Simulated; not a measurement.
# An interface of Al on GaAs

This session takes GaAs and sets out to build the interface, and read its line-up and energy.

Program: an electronic-structure code. Level of theory: DFT PBE, scalar-relativistic, plane waves, PAW. These are calculated values, not measurements.

3 further runs of the same task are left out: 3 set aside as unsound or not needed.

### 1 The structure to begin with

Symmetry: F-43m, No. 216, cubic system. The conventional cell has a = 5.745 Å, b = 5.745 Å, c = 5.745 Å, α = 90.00°, β = 90.00°, γ = 90.00°. Ga (site symmetry -43m) is surrounded by 4 As at 2.49 Å. As (site symmetry -43m) is surrounded by 4 Ga at 2.49 Å.

As a file:

```
Ga As
1.0
     0.00000    2.87269    2.87269
     2.87269    0.00000    2.87269
     2.87269    2.87269    0.00000
Ga As
1 1
Direct
  0.00000 0.00000 0.00000
  0.75000 0.75000 0.75000
```

It is the result of an earlier relaxation at this level (volume 23.71 Å³/atom; gap on the mesh: 0.16 eV).

### 2 Building the stack

6 atoms of Al (100) lie on 6 atoms of GaAs (100), with vacuum above and below. The planes that meet are Ga and Al. The film is shifted by (0.5, 0.5) of the plane's vectors.

The stack as built. Its planes from the bottom up:

| plane | atoms per cell | height over the lowest (Å) |
| --- | --- | --- |
| 1 | As | 0.00 |
| 2 | Ga | 1.44 |
| 3 | As | 2.87 |
| 4 | Ga | 4.31 |
| 5 | As | 5.75 |
| 6 | Ga | 7.18 |
| 7 | Al2 | 9.67 |
| 8 | Al2 | 11.69 |
| 9 | Al2 | 13.71 |

### 3 The interface relaxed

The input, input.yaml:

```yaml
crystal:
  lattice:
    - [4.0626003656, 0.0, 0.0]
    - [0.0, 4.0626003656, 0.0]
    - [0.0, 0.0, 28.7128883116]
  atoms:
    - { symbol: As, position: [0.0, 0.5, 0.2612067417] }
    - { symbol: Ga, position: [0.5, 0.5, 0.3112311808] }
    - { symbol: As, position: [0.5, 0.0, 0.36125562] }
    - { symbol: Ga, position: [0.0, 0.0, 0.4112800591] }
    - { symbol: As, position: [0.0, 0.5, 0.4613044982] }
    - { symbol: Ga, position: [0.5, 0.5, 0.5113289374] }
    - { symbol: Al, position: [0.0, 0.0, 0.5980495756] }
    - { symbol: Al, position: [0.5, 0.5, 0.5980495756] }
    - { symbol: Al, position: [0.5044807094, 0.0, 0.668421417] }
    - { symbol: Al, position: [0.0044807094, 0.5, 0.668421417] }
    - { symbol: Al, position: [0.0089614188, 0.0, 0.7387932583] }
    - { symbol: Al, position: [0.5089614188, 0.5, 0.7387932583] }
basis:
  ecutwfc: 420
kpoints:
  mp_grid: { grid: [9, 9, 1] }
hamiltonian:
  xc: pbe
scf:
  occupations: { method: gaussian, width: 0.1 }
output:
  forces: true
  eigenvalues: true
  populations: true
  write_density: true
  write_potential: true
  elf: true
  volumetric_format: npy
relax:
  adjacent_minimum: "off"
  f_tol: 0.03
  max_steps: 70
efield:
  axis: 3
  dipole_correction: true
  ramp_width: 0.04
```

Started as:

```
dft run input.yaml --threads 4 --pin off --max-ram 10240MiB --backend cpu --events-out ev --progress --plain --runs-dir out
```

Standard output:

```text
Warning: RAYON_NUM_THREADS=4 ignored (pool sized by the plan → 4); use --threads N
Engine: dft, aarch64-unknown-linux-gnu
Pseudopotentials: kind: paw
Pseudopotential: As, paw, valence charge 15, recommended cutoff 420 eV (normal), As.paw
Pseudopotential: Ga, paw, valence charge 13, recommended cutoff 420 eV (normal), Ga.paw
Pseudopotential: Al, paw, valence charge 3, recommended cutoff 420 eV (normal), Al.paw
Functional definition: PBE
  parameter kappa = 0.804
  parameter beta = 0.06672455060314922
  exchange = pbe_x(kappa = kappa, mu = beta*pi^2/3)
  correlation = pbe_c(beta = beta)
Crystal: 12 atoms, lattice volume = 473.898 Å³
Basis set: ecut = 420 eV, 9303 PW (Γ), exchange–correlation on 60×60×384 points (8 copies of the dense FFT grid, shifted against one another)
Bands: 63, of which v1, the nominal top of the filled ones, is band 51 counted from 1 (50 counted from 0)
Symmetry: 2 space group operations
Space group: Pm (ITA 6), of the structure as read, at distance tolerance 7.8e-5 Å
k-points: 25 of 81 (time reversal used)
Non-local potential: As, projectors of the file, l = 0: 2, l = 1: 2, l = 2: 3, l = 3: 1
Non-local potential: Ga, projectors of the file, l = 0: 2, l = 1: 2, l = 2: 3, l = 3: 1
Non-local potential: Al, projectors of the file, l = 0: 2, l = 1: 2, l = 2: 1
PAW form: soft (Blöchl's): semilocal exchange-correlation on the pseudo side does not see the compensation charge
PAW one-centre angular grid: As, 590 points (default); XC on 64 Gauss nodes
PAW one-centre angular grid: Ga, 590 points (default); XC on 64 Gauss nodes
PAW one-centre angular grid: Al, 110 points (default); XC on 64 Gauss nodes
Initial density: superposition of atomic densities (neutral atoms: chi_scale 0, normalization atom), corrected by the library's trained network
Initial wavefunctions: pseudopotential atomic-orbital guess
Functional: x = pbe(κ = 0.804, μ = 0.2195149727645171), c = pbe(β = 0.06672455060314922)
SCF iter   1: F=—  HF=-29140.960605 eV  |F-HF|=—  |Δ(HF+E_count)|=         —  Δρ=2.73e-3  dr2=1.74e0  ethr=1.77e-3  p=0.129 e·Å  D=4.91e-2 V/Å  ΔV_dip=-1.41 eV  dr2_dipole=9.74e-1  V_vac-E_F(+/−)=4.15/5.56 eV  ⟨swp⟩=8.0  Hψ=6627  notcnv=0  defer=3
efield: sawtooth ramp at fractional position 0.9800 (placed from the atoms, in the widest stretch of the axis that holds none; the zero of the levels goes with the place), width 0.0400; the density the first Hamiltonian is built on has a dipole p = 0.129 e·Å; the dipole correction subtracts the counter field D = 4.91e-2 V/Å, which shifts the + side's vacuum level by -1.41 eV against the − side's; the planar-averaged density in the ramp window peaks in size at 6.3e-5 e/Å³
preconditioner: auto → LDOS  [metal: Δε(μ)=0.017 eV  Ē_g=11.115 eV  σ=0.100 eV  W_gap=0.09  n_scr=70 (ndim 8)  ℏωp=14.5 eV  f_vac=0.405  D(μ)=4.02/eV (n_scr^D=10)  β→1.0]
SCF iter   2: F=—  HF=-29140.913065 eV  |F-HF|=—  |Δ(HF+E_count)|=   4.75e-2  Δρ=2.44e-3  dr2=6.96e-1  ethr=1.70e-3  p=0.147 e·Å  D=5.61e-2 V/Å  ΔV_dip=-1.61 eV  dr2_dipole=4.20e-1  V_vac-E_F(+/−)=4.27/5.88 eV  ⟨swp⟩=2.1  Hψ=1913  notcnv=0  defer=106
SCF iter   3: F=—  HF=-29140.890538 eV  |F-HF|=—  |Δ(HF+E_count)|=   2.25e-2  Δρ=7.39e-4  dr2=1.25e-1  ethr=6.83e-4  p=0.135 e·Å  D=5.16e-2 V/Å  ΔV_dip=-1.48 eV  dr2_dipole=1.02e-1  V_vac-E_F(+/−)=4.30/5.78 eV  ⟨swp⟩=2.0  Hψ=1715  notcnv=0  defer=127
SCF iter   4: F=—  HF=-29140.888010 eV  |F-HF|=—  |Δ(HF+E_count)|=   2.53e-3  Δρ=2.75e-4  dr2=1.06e-2  ethr=1.23e-4  p=0.143 e·Å  D=5.46e-2 V/Å  ΔV_dip=-1.57 eV  dr2_dipole=5.62e-3  V_vac-E_F(+/−)=4.29/5.86 eV  ⟨swp⟩=1.2  Hψ=1661  notcnv=0  defer=105
SCF iter   5: F=—  HF=-29140.887244 eV  |F-HF|=—  |Δ(HF+E_count)|=   7.66e-4  Δρ=6.32e-5  dr2=4.98e-5  ethr=1.04e-5  p=0.143 e·Å  D=5.48e-2 V/Å  ΔV_dip=-1.57 eV  dr2_dipole=7.12e-6  V_vac-E_F(+/−)=4.29/5.87 eV  ⟨swp⟩=2.0  Hψ=2164  notcnv=0  defer=83
SCF iter   6: F=—  HF=-29140.887264 eV  |F-HF|=—  |Δ(HF+E_count)|=   1.96e-5  Δρ=3.39e-5  dr2=3.60e-5  ethr=2.21e-8  p=0.143 e·Å  D=5.48e-2 V/Å  ΔV_dip=-1.57 eV  dr2_dipole=1.99e-5  V_vac-E_F(+/−)=4.29/5.87 eV  ⟨swp⟩=24.5  Hψ=19856  notcnv=0
SCF iter   7: F=—  HF=-29140.887264 eV  |F-HF|=—  |Δ(HF+E_count)|=   2.78e-7  Δρ=1.84e-5  dr2=2.44e-5  ethr=3.53e-8  p=0.144 e·Å  D=5.48e-2 V/Å  ΔV_dip=-1.57 eV  dr2_dipole=1.94e-5  V_vac-E_F(+/−)=4.29/5.87 eV  ⟨swp⟩=2.0  Hψ=2193  notcnv=0
SCF iter   8: F=-29140.887263 eV  HF=-29140.887263 eV  |F-HF|=1.41e-7  |Δ(HF+E_count)|=   6.02e-7  Δρ=3.98e-6  dr2=2.42e-7  ethr=2.21e-8  p=0.143 e·Å  D=5.48e-2 V/Å  ΔV_dip=-1.57 eV  dr2_dipole=1.15e-8  V_vac-E_F(+/−)=4.29/5.87 eV  ⟨swp⟩=13.6  Hψ=14985  notcnv=0
SCF 1 converged in 8 iterations: F = -29140.887263 eV  dr2 = 2.42e-7
relax step   1: F+E_penalty+E_count = -29140.88726294 eV  Δ(F+E_penalty+E_count) = +0.000e0 eV  max|allowed force component| = 4.226e-1 eV/Å  Δτ_max = 0.0000 Å  (8 SCF iters, dr2 threshold 2.25e-5 eV, accepted)
[... 11 lines left out ...]
relax step   2: F+E_penalty+E_count = -29140.93476342 eV  Δ(F+E_penalty+E_count) = -4.750e-2 eV  max|allowed force component| = 1.060e-1 eV/Å  Δτ_max = 0.0923 Å  (5 SCF iters, dr2 threshold 1.12e-5 eV, accepted)
[... 10 lines left out ...]
relax step   3: F+E_penalty+E_count = -29140.93928583 eV  Δ(F+E_penalty+E_count) = -4.522e-3 eV  max|allowed force component| = 2.143e-2 eV/Å  Δτ_max = 0.0455 Å  (7 SCF iters, accepted)
WARN: The output density's exchange-correlation potential varies sharply where the density is thin. Do not read a vacuum level from v_tot or v_xc, or from such a field of the output density. On a cell that repeats whose density bears no net charge and no dipole along the vacuum's axis use v_es (v_loc + v_h of the components); under efield.dipole_correction with no amplitude use v_es + v_field, which holds any external_charges[].barrier, or the levels of the report's work_function block, which leave it out; under a non-zero efield.amplitude the vacuum is tilted and has no level; on a cell that repeats and bears such a dipole with no correction it is tilted too, and efield.dipole_correction with no amplitude gives each side of its ramp a level where efield: is served; in a cell that repeats whose density bears a net charge (total_charge, or a fill off its count) it is curved and has none; of a slab under crystal.periodic whose density bears no net charge use v_es, which has a level on each side, short of where the two are joined; of another it falls or rises all the way out and has none; of a slab beside external_charges read slab_vacuum_level instead, which it has where they leave it neutral. The grid or the basis barely resolves most such structure, and the values can differ between equally converged runs; as a rule a tighter scf.convergence.dr2_threshold does not remove it. Where the density itself ripples (under the LDA too) a higher basis.ecutwfc lessens it. The files hold the spikes' plane waves up to the density's cutoff. Files: v_tot_of_output_density and the like, and their columns of v_z.tsv (output.write_potential); v_xc_of_output_density and the like, and their columns of v_comp_z.tsv (output.write_potential_components). Measured: with its Gaussian average of σ = 0.25 Å subtracted twice, the exchange-correlation potential is over 0.1 eV at 7 of the grid points where the equally averaged density (valence and model cores) is under 1e-3 e/Å³, and 0.146 eV at the most among them, at an averaged density of 9.1e-4 e/Å³. The input density's (outcome.potential() and, of a run that writes arrays, v_tot and v_xc) is over 0.1 eV, so measured, at 3 points of its own thin density, 0.146 eV at the most. See output.write_potential in the manual, Limitations
SCF converged after 7 iterations
Free energy (F): -29140.939286 eV
Harris-Foulkes:  -29140.939286 eV  (|F-HF|=7.85e-9)
Internal energy: -29140.916056 eV  (E = F + TS)
E sigma→0 (E₀):  -29140.927671 eV
Entropy (-TS):   -0.023230 eV (-1.936 meV/atom)
Fermi energy:    1.448512 eV
Dipole field:    D = 0.055179 V/Å  (p = 0.144510 e·Å, saw-weighted, corrected)
Work function:   Φ+ = 4.2943 eV   Φ− = 5.8786 eV
Levels:          The Fermi level and band energies are counted from a zero that moves with the ramp; work functions are not
--- Per-component energies (eV) ---
  E_band       = -1523.462382
  E_kinetic    = 776.420864
  E_local      = -96026.816731  (includes V_loc(G=0)·N_el)
  E_nonlocal   = -677.539090
  E_hartree    = 47760.174778
  E_xc         = -674.417137
  E_vxc        = -573.121972  (∫ρ·V_xc dr)
  E_paw        = -14272.056785  (= ΣΔE_a)
  E_vpaw       = -553.282661  (= ΣTr[D̂ρ^β])
  E_aug_tail   = -0.000353  (compensation charges beyond the density's cutoff)
  E_efield     = 0.003987  (sawtooth field / dipole correction)
  E_vefield    = 10.529974  (∫n·V_field dr)
  E_ewald      = 33973.314411
  E_smearing   = -0.023230  (= −TS)
  E_closure    = 0.000000  (closes the sum)
  Σ components = -29140.939286   (vs F -29140.939286, Δ=0.00e0)
--- Forces (eV/Å), atoms counted from 1 ---
  atom   1  As     0.00006002     0.00000000    -0.00681968
  atom   2  Ga    -0.00012842     0.00000000     0.01638839
  atom   3  As     0.00026301     0.00000000    -0.01439523
  atom   4  Ga     0.00020437     0.00000000     0.01554649
  atom   5  As     0.00100158     0.00000000    -0.01602266
  atom   6  Ga    -0.00444073     0.00000000     0.00935793
  atom   7  Al     0.00405371     0.00000000    -0.02142476
  atom   8  Al     0.00270411     0.00000000    -0.00031479
  atom   9  Al    -0.00233042     0.00000000     0.00211356
  atom  10  Al     0.00274958     0.00000000     0.00397599
  atom  11  Al    -0.00433253     0.00000000     0.00624527
  atom  12  Al     0.00019704     0.00000000     0.00538996
  max |Σ_I F_I| component: 4.05e-5 eV/Å
--- Band table (eV; the first three rows and the last of 25) ---
  k-point 0: bands = ["-33.9165", "-33.9123", "-33.8925", "-33.8867", "-33.8844", "-33.5118", "-33.5076", "-33.4819", "-33.4725", "-33.4697", "-33.2967", "-33.2647", "-33.2363", "-33.1334", "-33.1260", "-13.5820", "-13.4945", "-13.4825", "-13.4649", "-13.4643", "-13.2647", "-13.2110", "-13.1924", "-13.1666", "-13.1402", "-12.6362", "-12.6011", "-12.5539", "-12.5370", "-12.5059", "-10.5536", "-9.6160", "-8.8000", "-8.3188", "-6.7905", "-4.9316", "-3.5114", "-2.2820", "-0.8106", "-0.7778", "-0.7308", "-0.6471", "-0.5177", "0.1909", "0.3212", "0.5609", "0.6845", "0.8288", "1.2144", "1.2613", "1.3968", "1.9121", "2.5525", "2.6509", "2.8315", "3.2239", "3.4494", "3.8126", "3.8294", "4.0596", "4.0681", "4.3661", "4.9559"]
[... 3 lines left out ...]
--- Relaxed structure (3 steps of the walk, 3 accepted, 0 SCFs on fresh bases) ---
  F+E_penalty+E_count = -29140.93928583 eV   max|allowed force component| = 2.143e-2 eV/Å
  atoms:
    - { symbol: As, position: [0.0007162462533670931, 0.5, 0.2611047108264857] }
    - { symbol: Ga, position: [0.5007227830507859, 0.5, 0.31008442082042265] }
    - { symbol: As, position: [0.5006904470796468, 0.0, 0.36250448297059673] }
    - { symbol: Ga, position: [0.0006903144678798522, 0.0, 0.41083813897411237] }
    - { symbol: As, position: [0.0007314077698849455, 0.5, 0.4631621590022655] }
    - { symbol: Ga, position: [0.500754754627461, 0.5, 0.5123926655426039] }
    - { symbol: Al, position: [0.0029203883130605084, 0.0, 0.5932717393942898] }
    - { symbol: Al, position: [0.5029717829630309, 0.5, 0.5998225172084282] }
    - { symbol: Al, position: [0.5038598235003874, 0.0, 0.6676558739108684] }
    - { symbol: Al, position: [0.0035591864715667945, 0.5, 0.6674969879612418] }
    - { symbol: Al, position: [0.004907708634142831, 0.0, 0.738994612913128] }
    - { symbol: Al, position: [0.5043594132687859, 0.5, 0.7408072294755563] }
--- Löwdin populations: 12 sites ---
  site symbol       q [e]
     0     As     14.9887
     1     Ga     12.9892
     2     As     14.9835
     3     Ga     12.9503
     4     As     14.9819
     5     Ga     13.0116
     6     Al      2.8510
     7     Al      3.0400
     8     Al      2.9516
     9     Al      2.9238
    10     Al      2.9504
    11     Al      2.9777
  spilling = 0.003924 (of n_electrons = 102.000000)
```

Run time: 75 s. Hardware: 4 threads of Arm Neoverse V2, shared host; peak memory 1.3 GiB.

Relaxation path:

```
step  E - E(step 1) (eV/cell)  largest force component (eV/Å)
   1                   0.0000                          0.4226
   2                  -0.0475                          0.1060
   3                  -0.0520                          0.0214
```

Step 1 is the start.

A dipole layer in the vacuum cancels the field that periodic copies would set up if the slab's two faces differ.

From the log: work function 4.29 eV (top face), 5.88 eV (bottom face); dipole along +c 0.145 e·Å per cell.

Plane-averaged electrostatic potential energy of an electron across the slab, counted from the Fermi level:

(z (Å), V (eV)): (1.79, 5.88), (2.39, 5.88), (2.69, 5.88), (3.29, 5.88), (3.89, 5.88), (4.49, 5.87), (4.79, 5.86), (5.38, 5.79), (5.98, 5.43), (6.58, 3.45), (6.88, 1.39), (7.48, 0.87), (8.08, -1.40), (8.67, -1.41), (8.97, -1.41), (9.57, -1.22), (10.17, -0.10), (10.47, 0.16), (11.07, -2.20), (11.66, -2.11), (12.26, -1.79), (12.56, -1.83), (13.16, -0.32), (13.76, -1.74), (14.36, -2.39), (14.66, -2.36), (15.25, -0.61), (15.85, 1.58), (16.45, -3.01), (16.75, -5.32), (17.35, -5.83), (17.95, -2.78), (18.54, -4.45), (18.84, -5.86), (19.44, -5.89), (20.04, -2.26), (20.34, -2.03), (20.94, -5.63), (21.53, -5.52), (22.13, -0.53), (22.43, 1.90), (23.03, 3.74), (23.63, 4.17), (24.23, 4.27), (24.53, 4.28), (25.12, 4.29), (25.72, 4.29), (26.32, 4.29), (26.62, 4.29), (27.22, 4.29)

Site by site:

| atom | Löwdin electrons |
| --- | --- |
| As1 | 14.99 |
| Ga2 | 12.99 |
| As3 | 14.98 |
| Ga4 | 12.95 |
| As5 | 14.98 |
| Ga6 | 13.01 |
| Al7 | 2.85 |
| Al8 | 3.04 |
| Al9 | 2.95 |
| Al10 | 2.92 |
| Al11 | 2.95 |
| Al12 | 2.98 |

The Löwdin counts miss 0.40 of the 102 electrons, which the atomic orbitals do not span, so they are no charges.

Density in a lattice plane of the grid's cell (edges 4.06 and 28.71 Å, at 0.500 of the third edge), which holds As and Ga and Al.

Ten even steps from ' ' (0.00 e/Å³) to '@' (17.62 e/Å³):
```
            
            
            
            
            
            
            
            
            
      **    
**          
            
            
      @@    
%%          
            
            
            
            
            
```
Columns run along the first of these edges and rows up along the second, over one cell in 6 and 20 even steps from the bottom left corner. Atoms in the plane (fractional): As at (0.00, 0.26), Ga at (0.50, 0.31), As at (0.00, 0.46), Ga at (0.50, 0.51), Al at (0.50, 0.60), Al at (0.00, 0.67), Al at (0.50, 0.74).

ELF in the same plane.

Values, 12 rows by 6 columns:
```
0.00 0.00 0.00 0.00 0.00 0.00
0.01 0.02 0.08 0.13 0.08 0.02
0.19 0.48 0.50 0.29 0.45 0.51
0.34 0.21 0.41 0.22 0.40 0.25
0.16 0.34 0.42 0.05 0.40 0.35
0.59 0.69 0.28 0.02 0.28 0.68
0.57 0.37 0.06 0.01 0.06 0.37
0.13 0.24 0.25 0.18 0.25 0.24
0.28 0.68 0.54 0.12 0.54 0.68
0.19 0.11 0.01 0.00 0.01 0.11
0.00 0.00 0.00 0.00 0.00 0.00
0.00 0.00 0.00 0.00 0.00 0.00
```
Columns run along the first of these edges and rows up along the second, over one cell in 6 and 12 even steps from the bottom left corner. Atoms in the plane (fractional): As at (0.00, 0.26), Ga at (0.50, 0.31), As at (0.00, 0.46), Ga at (0.50, 0.51), Al at (0.50, 0.60), Al at (0.00, 0.67), Al at (0.50, 0.74).

Both are smooth fields of the valence electrons: close to the nuclei they are not physical.

Outside the cores ELF peaks at 0.89 beside As, off the lines to its neighbours, 1.3 Å from As; 0.87 beside Al, off the lines to its neighbours, 1.1 Å from Al; 0.86 on the Al–Ga line, 1.1 Å from Al.

(Continued in part 2 of 2.)
